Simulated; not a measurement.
# C: random displacements

Aim: for C, compute energies and forces of randomly disturbed cells.

A COD entry behind a cell of this session may itself be a prediction, so a difference from it is no test against experiment.

Method: DFT PBE, scalar-relativistic, plane waves, PAW.

2 further runs of the same task are left out: 1 that didn't finish, 1 set aside as unsound or not needed. Runs told in other sessions of the task aren't counted.

## Step 1: The starting structure

Symmetry: R-3m, No. 166, trigonal system. Conventional cell: a = 2.521 Å, b = 2.521 Å, c = 43.473 Å, α = 90.00°, β = 90.00°, γ = 120.00°. Around C (site symmetry 3m) lie 4 C at 1.54 to 1.55 Å. Around C (site symmetry 3m) lie 4 C at 1.55 Å. C (site symmetry 3m) has 4 C at 1.55 to 1.57 Å in its first shell of neighbours.

As a file:

```
C
1.0
     1.26059    0.72780   14.49111
    -1.26059    0.72780   14.49111
     0.00000   -1.45560   14.49111
C
14
Direct
  0.01778 0.01778 0.01778
  0.98222 0.98222 0.98222
  0.17260 0.17260 0.17260
  0.82740 0.82740 0.82740
  0.20815 0.20815 0.20815
  0.79185 0.79185 0.79185
  0.26813 0.26813 0.26813
  0.73187 0.73187 0.73187
  0.30368 0.30368 0.30368
  0.69632 0.69632 0.69632
  0.41047 0.41047 0.41047
  0.58953 0.58953 0.58953
  0.44658 0.44658 0.44658
  0.55342 0.55342 0.55342
```

It is the result of an earlier relaxation at this level (volume 5.70 Å³/atom; gap on the mesh: 4.41 eV).

## Step 2: The undisturbed cell

Input file input.yaml:

```yaml
crystal:
  lattice:
    - [1.2605908737, 0.7278024803, 14.4911104823]
    - [-1.2605908737, 0.7278024803, 14.4911104823]
    - [0.0, -1.4556049605, 14.4911104823]
  atoms:
    - { symbol: C, position: [0.0177845585, 0.0177845585, 0.0177845585] }
    - { symbol: C, position: [0.9822154415, 0.9822154415, 0.9822154415] }
    - { symbol: C, position: [0.1726033077, 0.1726033077, 0.1726033077] }
    - { symbol: C, position: [0.8273966923, 0.8273966923, 0.8273966923] }
    - { symbol: C, position: [0.2081470494, 0.2081470494, 0.2081470494] }
    - { symbol: C, position: [0.7918529506, 0.7918529506, 0.7918529506] }
    - { symbol: C, position: [0.2681325685, 0.2681325685, 0.2681325685] }
    - { symbol: C, position: [0.7318674315, 0.7318674315, 0.7318674315] }
    - { symbol: C, position: [0.3036793662, 0.3036793662, 0.3036793662] }
    - { symbol: C, position: [0.6963206338, 0.6963206338, 0.6963206338] }
    - { symbol: C, position: [0.4104737028, 0.4104737028, 0.4104737028] }
    - { symbol: C, position: [0.5895262972, 0.5895262972, 0.5895262972] }
    - { symbol: C, position: [0.4465794463, 0.4465794463, 0.4465794463] }
    - { symbol: C, position: [0.5534205537, 0.5534205537, 0.5534205537] }
basis:
  ecutwfc: 420
kpoints:
  mp_grid: { grid: [12, 12, 12] }
hamiltonian:
  xc: pbe
scf:
  occupations: { method: gaussian, width: 0.05 }
output:
  forces: true
  stress: true
  eigenvalues: true
```

Started as:

```console
$ dft run input.yaml --threads 4 --pin off --max-ram 9216MiB --backend cpu --events-out ev --progress --plain --runs-dir out
```

Output:

```text
Warning: RAYON_NUM_THREADS=4 ignored (pool sized by the plan → 4); use --threads N
basis.fft_grid_basis auto: the FFT boxes are laid along the combinations [[1, 0, -1], [0, 1, -1], [0, 0, 1]] of the cell's own vectors, 2.521, 2.521 and 14.564 Å long. The dense box has 18×18×100 points. Along the cell's own vectors, as sized, it would have 100×100×100, 30.86 times as many. Of the 12 symmetry operations that the crystal satisfies within crystal.symmetry.tolerance (time reversal apart; of a slab, those that keep its plane) the dense box along the cell's own vectors carries 12, and the one as laid loses 8 of those. basis.fft_grid_basis: typed keeps the cell's own vectors: state it where this run's energies or levels are differenced outside the engine with another run's, or held beside a run that keeps those vectors.
Engine: dft, x86_64-unknown-linux-gnu
Pseudopotentials: kind: paw
Pseudopotential: C, paw, valence charge 4, recommended cutoff 420 eV (normal), C.paw
Functional definition: PBE
  parameter kappa = 0.804
  parameter beta = 0.06672455060314922
  exchange = pbe_x(kappa = kappa, mu = beta*pi^2/3)
  correlation = pbe_c(beta = beta)
Crystal: 14 atoms, lattice volume = 79.770 Å³
Basis set: ecut = 420 eV, 1579 PW (Γ), FFT grids on a1−a3, a2−a3, a3, exchange–correlation on 36×36×200 points (8 copies of the dense FFT grid, shifted against one another)
Bands: 42, of which v1, the nominal top of the filled ones, is band 28 counted from 1 (27 counted from 0)
Symmetry: 12 space group operations
Space group: R-3m (ITA 166), of the structure as read, at distance tolerance 4.3e-5 Å
k-points: 189 of 1728
Non-local potential: C, projectors of the file, l = 0: 2, l = 1: 2, l = 2: 1
PAW form: soft (Blöchl's): semilocal exchange-correlation on the pseudo side does not see the compensation charge
PAW one-centre angular grid: C, 110 points (default); XC on 64 Gauss nodes
Initial density: superposition of atomic densities (neutral atoms: chi_scale 0, normalization atom), corrected by the library's trained network
Initial wavefunctions: pseudopotential atomic-orbital guess
Functional: x = pbe(κ = 0.804, μ = 0.2195149727645171), c = pbe(β = 0.06672455060314922)
SCF iter   1: F=—  HF=-3511.239500 eV  |F-HF|=—  |Δ(HF+E_count)|=         —  Δρ=2.86e-3  dr2=3.81e-3  ethr=1.77e-3  ⟨swp⟩=6.1  Hψ=36201  notcnv=0  defer=256
preconditioner: auto → none  [insulator: Δε(μ)=4.425 eV  Ē_g=16.994 eV  σ=0.050 eV  W_gap=1.00  n_scr=10 (ndim 8)  ℏωp=31.1 eV  f_vac=0.000  D(μ)=0.00/eV (n_scr^D=0)  ε∞_Penn≈4.4]
SCF iter   2: F=—  HF=-3511.239521 eV  |F-HF|=—  |Δ(HF+E_count)|=   2.13e-5  Δρ=1.29e-3  dr2=5.52e-4  ethr=6.80e-6  ⟨swp⟩=2.0  Hψ=13961  notcnv=0  defer=548
SCF iter   3: F=—  HF=-3511.239790 eV  |F-HF|=—  |Δ(HF+E_count)|=   2.69e-4  Δρ=3.38e-4  dr2=4.89e-5  ethr=9.86e-7  ⟨swp⟩=2.4  Hψ=10773  notcnv=0  defer=40
automatic band count: iteration 3 solves 37 bands in place of 42: the levels show a gap, and the empty bands left out lie too high to hold charge; the band table lists the bands solved (type scf.n_extra_bands for more)
SCF iter   4: F=—  HF=-3511.239824 eV  |F-HF|=—  |Δ(HF+E_count)|=   3.45e-5  Δρ=7.48e-5  dr2=1.81e-6  ethr=8.74e-8  ⟨swp⟩=2.1  Hψ=10358  notcnv=0  defer=40
iter 5 did not close the SCF: its close was put off for the readings that it lacked (scf_convergence_deferred on its scf_iter line)
SCF iter   5: F=-3511.239826 eV  HF=-3511.239826 eV  |F-HF|=3.12e-8  |Δ(HF+E_count)|=   1.72e-6  Δρ=1.22e-5  dr2=9.43e-8  ethr=3.23e-9  ⟨swp⟩=2.1  Hψ=11684  notcnv=0  defer=40
SCF iter   6: F=-3511.239826 eV  HF=-3511.239826 eV  |F-HF|=1.84e-9  |Δ(HF+E_count)|=   1.16e-8  Δρ=2.68e-6  dr2=4.66e-9  ethr=1.68e-10  ⟨swp⟩=6.4  Hψ=28453  notcnv=0
SCF 1 converged in 6 iterations: F = -3511.239826 eV  dr2 = 4.66e-9
SCF converged after 6 iterations
Free energy (F): -3511.239826 eV
Harris-Foulkes:  -3511.239826 eV  (|F-HF|=1.84e-9)
Internal energy: -3511.239826 eV  (E = F + TS)
E sigma→0 (E₀):  -3511.239826 eV
Fermi energy:    15.514777 eV
--- Per-component energies (eV) ---
  E_band       = 239.797047
  E_kinetic    = 1289.469938
  E_local      = -861.208438  (includes V_loc(G=0)·N_el)
  E_nonlocal   = 372.917613
  E_hartree    = 188.816505
  E_xc         = -681.492429
  E_vxc        = -846.010757  (∫ρ·V_xc dr)
  E_paw        = -1388.883129  (= ΣΔE_a)
  E_vpaw       = -93.003758  (= ΣTr[D̂ρ^β])
  E_aug_tail   = 0.000124  (compensation charges beyond the density's cutoff)
  E_ewald      = -2430.860010
  E_smearing   = -0.000000  (= −TS)
  E_closure    = -0.000000  (closes the sum)
  Σ components = -3511.239826   (vs F -3511.239826, Δ=0.00e0)
--- Forces (eV/Å), atoms counted from 1 ---
  atom   1  C      0.00000000     0.00000000     0.00004493
  atom   2  C      0.00000000    -0.00000000    -0.00004493
  atom   3  C      0.00000000     0.00000000    -0.00003666
  atom   4  C      0.00000000    -0.00000000     0.00003666
  atom   5  C      0.00000000    -0.00000000     0.00006814
  atom   6  C      0.00000000     0.00000000    -0.00006814
  atom   7  C      0.00000000    -0.00000000    -0.00009718
  atom   8  C      0.00000000     0.00000000     0.00009718
  atom   9  C      0.00000000     0.00000000     0.00008983
  atom  10  C      0.00000000    -0.00000000    -0.00008983
  atom  11  C      0.00000000    -0.00000000    -0.00004348
  atom  12  C      0.00000000     0.00000000     0.00004348
  atom  13  C      0.00000000    -0.00000000     0.00003830
  atom  14  C      0.00000000     0.00000000    -0.00003830
  max |Σ_I F_I| component: 0.00e0 eV/Å
--- Stress (GPa, compression-positive) ---
       -0.000392       0.000000       0.000000
        0.000000      -0.000392       0.000000
        0.000000       0.000000       0.001475
  P = ⅓ Tr σ = 0.0002 GPa (0.002 kbar)
--- Band table (eV; the first three rows and the last of 189) ---
  k-point 0: bands = ["-8.1928", "-7.6643", "-7.6036", "-6.0012", "-5.9655", "-3.4280", "-3.4184", "1.0466", "1.0601", "5.3920", "5.4304", "10.2182", "10.2216", "10.5277", "10.5277", "10.5351", "10.5351", "11.2477", "11.2477", "11.2796", "11.2796", "12.4577", "12.4577", "12.5426", "12.5426", "13.1821", "13.3088", "13.3088", "18.7154", "18.7154", "18.8240", "19.5826", "19.5826", "19.8804", "19.8804", "20.1816", "20.3950"]
  k-point 1: bands = ["-8.0215", "-7.5067", "-7.4204", "-5.8788", "-5.7536", "-3.3402", "-3.1902", "1.1014", "1.3020", "5.3828", "5.6458", "9.6376", "9.7237", "10.0465", "10.1361", "10.1779", "10.2816", "10.3762", "10.6005", "10.8853", "10.9934", "11.6196", "11.9044", "12.1681", "12.2956", "12.5847", "12.9284", "13.0482", "18.7926", "19.0826", "19.1014", "19.4343", "19.8039", "19.9951", "20.2583", "20.6040", "20.8734"]
  k-point 2: bands = ["-7.5095", "-7.0224", "-6.8863", "-5.4375", "-5.1971", "-2.9414", "-2.6476", "1.4388", "1.8253", "5.5337", "6.0178", "7.6306", "7.7913", "8.3229", "8.7702", "9.2980", "9.3568", "9.4705", "9.9908", "10.1027", "10.1728", "10.2562", "10.6217", "10.9405", "11.4763", "11.6429", "12.3067", "12.3985", "18.4530", "18.8320", "19.4042", "19.8858", "19.9974", "20.3964", "21.0012", "21.0639", "21.2195"]
  k-point 188: bands = ["-8.0612", "-8.0449", "-6.9605", "-6.9206", "-4.8065", "-4.7607", "-2.5014", "-0.1008", "3.0718", "3.1304", "7.8218", "7.8489", "10.4363", "10.4363", "10.7951", "10.7951", "10.8301", "10.8301", "11.8285", "11.8285", "11.8703", "11.8703", "12.2482", "12.2622", "13.0552", "13.0552", "13.0806", "13.0806", "18.9832", "18.9832", "19.0369", "19.0369", "19.3506", "19.3751", "20.4381", "20.4381", "20.6571"]
```

It took 25 s on 4 threads of Intel Xeon at 2.50GHz (Skylake/Cascade Lake), shared host; peak memory 0.73 GiB.

The reference gives a free energy of -3511.2398 eV, pressure 0.00 GPa, largest force 0.000 eV/Å and gap on the mesh 4.41 eV.

## Step 3: Setting up random displacements

All atoms are moved at random with no net shift, in some cells together with a random strain.

## Step 4: Point rms move = 0.298 Å

Input file input.yaml:

```yaml
crystal:
  lattice:
    - [1.2703235529, 0.7017696665, 14.3871428351]
    - [-1.2174377363, 0.7286311841, 14.3811931698]
    - [0.0497056649, -1.4413104088, 14.3847159248]
  atoms:
    - { symbol: C, position: [0.0520970146, -0.1180002746, 0.1175683197] }
    - { symbol: C, position: [0.9791169604, 1.0006675515, 0.9542765596] }
    - { symbol: C, position: [0.2018008345, 0.0602214086, 0.254769803] }
    - { symbol: C, position: [0.8445802461, 0.7835209841, 0.8361577646] }
    - { symbol: C, position: [0.2176794896, 0.1599221354, 0.2478995469] }
    - { symbol: C, position: [0.7188414344, 0.8222472159, 0.8380650483] }
    - { symbol: C, position: [0.3492055845, 0.3680077541, 0.087284426] }
    - { symbol: C, position: [0.7387605705, 0.6998386987, 0.7746252383] }
    - { symbol: C, position: [0.3051821932, 0.5264764388, 0.0895818116] }
    - { symbol: C, position: [0.6039095683, 0.6588700878, 0.8445455615] }
    - { symbol: C, position: [0.381803779, 0.4363156985, 0.4007071047] }
    - { symbol: C, position: [0.61755005, 0.5035464988, 0.6383860128] }
    - { symbol: C, position: [0.4831500677, 0.4369318071, 0.4100230867] }
    - { symbol: C, position: [0.5063222072, 0.6614339953, 0.5061097163] }
basis:
  ecutwfc: 420
kpoints:
  mp_grid: { grid: [12, 12, 12] }
hamiltonian:
  xc: pbe
scf:
  occupations: { method: gaussian, width: 0.05 }
output:
  forces: true
  stress: true
  eigenvalues: true
  write_density: true
  write_potential: true
  elf: true
  volumetric_format: npy
```

Started as:

```console
$ dft run input.yaml --threads 4 --pin off --max-ram 9216MiB --backend cpu --events-out ev --progress --plain --runs-dir out
```

Output:

```text
Warning: RAYON_NUM_THREADS=4 ignored (pool sized by the plan → 4); use --threads N
basis.fft_grid_basis auto: the FFT boxes are laid along the combinations [[1, -1, 0], [0, 1, 0], [-1, 0, 1]] of the cell's own vectors, 2.488, 14.451 and 2.466 Å long. The dense box has 18×100×18 points. Along the cell's own vectors, as sized, it would have 100×100×100, 30.86 times as many. basis.fft_grid_basis: typed keeps the cell's own vectors: state it where this run's energies or levels are differenced outside the engine with another run's, or held beside a run that keeps those vectors. Those combinations have planes normal to reciprocal vector 3, as the cell's own vectors have. Each planar average written beside output.write_density, output.write_potential has a row for each plane of the box: 18. The volumetric files lie along those combinations, not along the cell's own vectors: a cube or XSF file states them, and fields.json those of NumPy files.
[... 8 set-up lines as earlier in the session ...]
Crystal: 14 atoms, lattice volume = 77.161 Å³
Basis set: ecut = 420 eV, 1477 PW (Γ), FFT grids on a1−a2, a2, −a1+a3, exchange–correlation on 36×200×36 points (8 copies of the dense FFT grid, shifted against one another)
Bands: 42, of which v1, the nominal top of the filled ones, is band 28 counted from 1 (27 counted from 0)
Symmetry: 1 space group operations
Space group: P1 (ITA 1), of the structure as read, at distance tolerance 4.3e-5 Å
k-points: 868 of 1728 (time reversal used)
[... 6 set-up lines as earlier in the session ...]
SCF iter   1: F=—  HF=-3485.427792 eV  |F-HF|=—  |Δ(HF+E_count)|=         —  Δρ=1.95e-2  dr2=3.28e0  ethr=1.77e-3  ⟨swp⟩=6.0  Hψ=166172  notcnv=0  defer=2515
preconditioner: auto → Kerker (q_TF=auto, 2.586 Å⁻¹)  [metal: Δε(μ)=0.003 eV  Ē_g=15.687 eV  σ=0.050 eV  W_gap=0.03  n_scr=10 (ndim 8)  ℏωp=31.6 eV  f_vac=0.000  D(μ)=0.64/eV (n_scr^D=4)]
SCF iter   2: F=—  HF=-3485.322884 eV  |F-HF|=—  |Δ(HF+E_count)|=   1.05e-1  Δρ=1.13e-2  dr2=1.86e0  ethr=1.77e-3  ⟨swp⟩=1.0  Hψ=43417  notcnv=0  defer=2838
SCF iter   3: F=—  HF=-3485.218984 eV  |F-HF|=—  |Δ(HF+E_count)|=   1.04e-1  Δρ=6.59e-3  dr2=1.34e-1  ethr=1.77e-3  ⟨swp⟩=2.0  Hψ=36836  notcnv=0  defer=2879
SCF iter   4: F=—  HF=-3485.206542 eV  |F-HF|=—  |Δ(HF+E_count)|=   1.24e-2  Δρ=2.36e-3  dr2=5.32e-2  ethr=2.39e-4  ⟨swp⟩=1.8  Hψ=44623  notcnv=0  defer=6038
SCF iter   5: F=—  HF=-3485.201898 eV  |F-HF|=—  |Δ(HF+E_count)|=   4.64e-3  Δρ=9.53e-4  dr2=3.32e-3  ethr=9.51e-5  ⟨swp⟩=1.9  Hψ=32400  notcnv=0  defer=6038
SCF iter   6: F=—  HF=-3485.201472 eV  |F-HF|=—  |Δ(HF+E_count)|=   4.25e-4  Δρ=3.92e-4  dr2=7.22e-4  ethr=5.94e-6  ⟨swp⟩=2.1  Hψ=39541  notcnv=0  defer=6036
SCF iter   7: F=—  HF=-3485.201372 eV  |F-HF|=—  |Δ(HF+E_count)|=   1.01e-4  Δρ=1.37e-4  dr2=1.13e-4  ethr=1.29e-6  ⟨swp⟩=2.3  Hψ=41843  notcnv=0  defer=6036
SCF iter   8: F=—  HF=-3485.201360 eV  |F-HF|=—  |Δ(HF+E_count)|=   1.22e-5  Δρ=4.82e-5  dr2=1.87e-5  ethr=2.01e-7  ⟨swp⟩=2.0  Hψ=36462  notcnv=0  defer=6036
SCF iter   9: F=—  HF=-3485.201356 eV  |F-HF|=—  |Δ(HF+E_count)|=   4.03e-6  Δρ=1.95e-5  dr2=4.14e-6  ethr=3.34e-8  ⟨swp⟩=1.1  Hψ=36001  notcnv=0  defer=6240
SCF iter  10: F=—  HF=-3485.201355 eV  |F-HF|=—  |Δ(HF+E_count)|=   2.28e-7  Δρ=7.51e-6  dr2=8.86e-7  ethr=7.39e-9  ⟨swp⟩=1.1  Hψ=30508  notcnv=0  defer=6241
SCF iter  11: F=-3485.201355 eV  HF=-3485.201355 eV  |F-HF|=4.42e-8  |Δ(HF+E_count)|=   5.72e-8  Δρ=2.95e-6  dr2=5.00e-8  ethr=1.79e-10  ⟨swp⟩=16.0  Hψ=264648  notcnv=0
SCF 1 converged in 11 iterations: F = -3485.201355 eV  dr2 = 5.00e-8
SCF converged after 11 iterations
Free energy (F): -3485.201355 eV
Harris-Foulkes:  -3485.201355 eV  (|F-HF|=4.42e-8)
Internal energy: -3485.199928 eV  (E = F + TS)
E sigma→0 (E₀):  -3485.200642 eV
Entropy (-TS):   -0.001427 eV (-0.102 meV/atom)
Fermi energy:    15.484977 eV
--- Per-component energies (eV) ---
  E_band       = 250.618788
  E_kinetic    = 1333.426088
  E_local      = -982.558235  (includes V_loc(G=0)·N_el)
  E_nonlocal   = 398.087685
  E_hartree    = 228.386402
  E_xc         = -689.458787
  E_vxc        = -856.020809  (∫ρ·V_xc dr)
  E_paw        = -1394.055139  (= ΣΔE_a)
  E_vpaw       = -99.088477  (= ΣTr[D̂ρ^β])
  E_aug_tail   = 0.000123  (compensation charges beyond the density's cutoff)
  E_ewald      = -2379.028066
  E_smearing   = -0.001427  (= −TS)
  E_closure    = 0.000000  (closes the sum)
  Σ components = -3485.201355   (vs F -3485.201355, Δ=0.00e0)
--- Forces (eV/Å), atoms counted from 1 ---
  atom   1  C     -5.54924865    -1.06571111     5.39862829
  atom   2  C    -32.22609775     9.75061578    13.55888401
  atom   3  C     -1.67213074     2.82020240    -2.60526252
  atom   4  C      1.38680745    -2.08038120    18.09454278
  atom   5  C     -6.64854838     3.19737785    -2.82046442
  atom   6  C      1.36638596     2.38613075   -15.29543523
  atom   7  C     -4.83829128   -16.44474118     9.75918498
  atom   8  C     -5.40604854     3.97207585   -11.32439475
  atom   9  C     34.73552159   -11.54524424   -13.43897240
  atom  10  C      4.74558665     4.06172909    -8.37428558
  atom  11  C      5.34289939    -4.42581555    11.60064109
  atom  12  C      3.63065666    16.60991549    -0.71525478
  atom  13  C     -2.12313135    -3.53267362     5.10323066
  atom  14  C      7.25565091    -3.70345559    -8.94102891
  max |Σ_I F_I| component: 2.47e-5 eV/Å
--- Stress (GPa, compression-positive) ---
      106.284654     -17.104373      -4.505612
      -17.104372      93.554052     -21.864690
       -4.505616     -21.864692      72.482254
  P = ⅓ Tr σ = 90.7737 GPa (907.737 kbar)
--- Band table (eV; the first three rows and the last of 868) ---
  k-point 0: bands = ["-9.6219", "-7.8567", "-7.6615", "-6.7601", "-5.1722", "-3.5387", "-2.9854", "0.2301", "1.0435", "4.3727", "4.6620", "5.9149", "6.3889", "8.1496", "9.7541", "10.0100", "10.8450", "11.3281", "11.9360", "11.9949", "12.4544", "13.8923", "14.1475", "14.5715", "15.4298", "15.6633", "16.3823", "16.4788", "16.8754", "17.1168", "17.3986", "17.9146", "18.2102", "18.5854", "19.0933", "19.5700", "19.9311", "20.1880", "20.8739", "21.0455", "21.9995", "22.1323"]
  k-point 1: bands = ["-9.4540", "-7.6887", "-7.4929", "-6.6011", "-4.9997", "-3.3939", "-2.8177", "0.3576", "1.1935", "4.4021", "4.7457", "5.7765", "5.9171", "8.0456", "9.1760", "9.5645", "10.1748", "10.9917", "11.4960", "11.7384", "12.0650", "12.9067", "13.4281", "14.1735", "14.9082", "15.3820", "15.7733", "16.0565", "16.7647", "17.2743", "17.4965", "17.8955", "18.2080", "19.0602", "19.4173", "19.9324", "20.2253", "20.6388", "21.3446", "21.5982", "22.2088", "22.5330"]
  k-point 2: bands = ["-8.9524", "-7.1884", "-6.9908", "-6.1295", "-4.4864", "-2.9641", "-2.3226", "0.7198", "1.6199", "4.2431", "4.6218", "5.0542", "5.5436", "7.3783", "8.0282", "8.3113", "8.8701", "10.0046", "10.3073", "10.6504", "10.9909", "11.4642", "12.1352", "13.1117", "13.5119", "14.2849", "14.9684", "15.2360", "16.8143", "17.2622", "17.7667", "17.8869", "18.2751", "19.6796", "19.7926", "20.2946", "20.6719", "21.3000", "22.1255", "22.5044", "22.7530", "23.2539"]
  k-point 867: bands = ["-9.6216", "-7.9339", "-7.4959", "-6.9206", "-4.7381", "-4.3429", "-2.2483", "-0.6227", "2.3045", "2.9161", "5.6350", "5.8468", "6.3918", "7.9581", "9.7791", "10.0409", "10.8441", "11.1382", "11.9664", "12.0792", "12.5407", "13.8994", "14.2343", "14.4522", "15.4852", "15.7360", "16.2210", "16.4737", "16.8793", "17.0901", "17.4137", "17.9060", "18.1963", "18.6490", "19.1055", "19.5121", "19.9985", "20.1860", "20.8380", "21.0588", "22.0039", "22.1413"]
```

Wall time 4.5 min (4 threads of Intel Xeon at 2.50GHz (Skylake/Cascade Lake), shared host); peak memory 2.2 GiB.

Density in a lattice plane of the grid's cell (edges 14.45 and 2.47 Å, at 0.436 of the third edge), which holds C.

Ten even steps from ' ' (0.12 e/Å³) to '@' (2.65 e/Å³):
```
  ..++**++**--  ::**++--::    ......**%%::..--..
  ..==++==**--  ::++++==::    ....::++==    ..  
  ..::....==::  ..::..--==::..--::..::--    ..  
  ::::    ::..        ..**++==**--  ..==::..==::
..--==....::..  ....  ..**++++**--  ::**++--**==
  ::##==::==::  ..--::::==::::--::  ==@@++--**--
```
Columns run along the first of these edges and rows up along the second, over one cell in 24 and 6 even steps from the bottom left corner. Atoms in the plane (fractional): C at (0.52, 0.25), C at (0.63, 0.25), C at (0.80, 0.09), C at (0.92, 0.09), C at (0.11, 0.84).

ELF in the same plane.

Values, 6 rows by 12 columns:
```
0.04 0.32 0.82 0.63 0.55 0.80 0.68 0.17 0.38 0.67 0.52 0.65
0.03 0.66 0.77 0.59 0.59 0.79 0.66 0.13 0.36 0.48 0.21 0.32
0.11 0.78 0.43 0.54 0.46 0.47 0.84 0.59 0.55 0.66 0.27 0.37
0.26 0.63 0.20 0.35 0.29 0.08 0.40 0.85 0.56 0.54 0.67 0.64
0.26 0.82 0.20 0.34 0.36 0.10 0.34 0.86 0.53 0.46 0.70 0.11
0.12 0.82 0.49 0.57 0.52 0.53 0.83 0.67 0.56 0.74 0.59 0.25
```
Columns run along the first of these edges and rows up along the second, over one cell in 12 and 6 even steps from the bottom left corner. Atoms in the plane (fractional): C at (0.52, 0.25), C at (0.63, 0.25), C at (0.80, 0.09), C at (0.92, 0.09), C at (0.11, 0.84).

Both are smooth fields of the valence electrons: close to the nuclei they are not physical.

Outside the cores ELF peaks at 0.94 on the C–C line, 0.7 Å from C; 0.91 beside C, off the lines to its neighbours, 0.6 Å from C; 0.91 between the atoms, 0.6 Å from C.

(Continued in part 2 of 2.)
